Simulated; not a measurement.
# HoF2: from a guess to a relaxed structure, part 3 of 4

Where does this trial cell of HoF2 go when cell and atoms are let free?

DFT PBE, scalar-relativistic, plane waves, PAW; 4f electrons in the core of a trivalent norm-conserving potential.

### 4 Coarse relaxation, continued

The end of the coarse run is made exact in the group found at a tolerance of 0.06 Å and reduced to its primitive cell, now 3 atoms.

Input file input.yaml:

```yaml
crystal:
  lattice:
    - [3.6555346292, 0.0, 0.0]
    - [0.0, 3.6555346292, 0.0]
    - [0.0, 0.0, 3.0800436646]
  atoms:
    - { symbol: Ho, position: [0.0, 0.0, 0.5] }
    - { symbol: F, position: [0.0, 0.5, 0.0] }
    - { symbol: F, position: [0.5, 0.0, 0.0] }
basis:
  ecutwfc: 690
kpoints:
  mp_grid: { grid: [6, 6, 6] }
hamiltonian:
  xc: pbe
  pseudopotentials:
    kind: paw
    paw: { Ho: "pseudopotentials/pbe/nc/lanthanide_3plus/Ho.nc.paw" }
scf:
  occupations: { method: gaussian, width: 0.1 }
  lower_state_search: "off"
output:
  forces: true
  stress: true
  eigenvalues: true
relax:
  adjacent_minimum: "off"
  f_tol: 0.04
  max_steps: 70
  cell: { stress_tol: 0.4 }
```

Launch:

```console
$ dft run input.yaml --threads 1 --pin off --max-ram 2560MiB --backend cpu --events-out ev --progress --plain --runs-dir out
```

Output, cut to the lines that bear on the results:

```text
Warning: RAYON_NUM_THREADS=1 ignored (pool sized by the plan → 1); use --threads N
Ho: read from a norm-conserving record beside PAW files; such a site has no one-centre terms, and under a hybrid no exact exchange with its core (scaled_semilocal), whatever hamiltonian.pseudopotentials.frozen_core_exchange says
[...]
Pseudopotentials: kind: paw
Pseudopotential: Ho, nc, valence charge 11, recommended cutoff 680.284656 eV (normal), <dir>
[...]
  cell:  # Å, volume = 41.4861 Å³
    - [3.6773172770757614, 2.0390998622356437e-34, 0.0]
    - [2.0390998622356437e-34, 3.6773172770757614, 0.0]
    - [0.0, 0.0, 3.0678969617813046]
  atoms:
    - { symbol: Ho, position: [5.488053674497442e-37, -1.3720134186243607e-37, 0.49999999999999994] }
    - { symbol: F, position: [5.488053674497443e-37, 0.49999999999999994, 0.0] }
    - { symbol: F, position: [0.49999999999999994, 6.860067093122004e-38, 0.0] }
```

Wall time 12 s (1 thread of Arm Neoverse V1, shared host); peak memory 0.32 GiB.

The steps of the relaxation:

| step | energy from step 1 (eV/cell) | largest force component (eV/Å) | pressure (GPa) | volume (Å³) |
| --- | --- | --- | --- | --- |
| 1 | 0.0000 | 0.0000 | 0.62 | 41.16 |
| 2 | -0.0013 | 0.0000 | 0.01 | 41.49 |
| 3 | -0.0013 | 0.0000 | 0.01 | 41.49 |

Step 1 is the start. Step 3 repeats the geometry before it on a plane-wave basis chosen anew for that cell, so its energy need not be comparable with the rows above.

|  | before | after | change |
| --- | --- | --- | --- |
| a (Å) | 3.656 | 3.677 | +0.6 % |
| b (Å) | 3.656 | 3.677 | +0.6 % |
| c (Å) | 3.080 | 3.068 | -0.4 % |
| volume (Å³/atom) | 13.72 | 13.83 | +0.8 % |
| shortest distance (Å) | 2.390 | 2.395 | +0.2 % |
| space group (0.01 Å) | P4/mmm | P4/mmm | same |

The run keeps the 16 symmetry operations of the start, so it could not have lowered the symmetry.

(Part 3 of 4 ends here.)
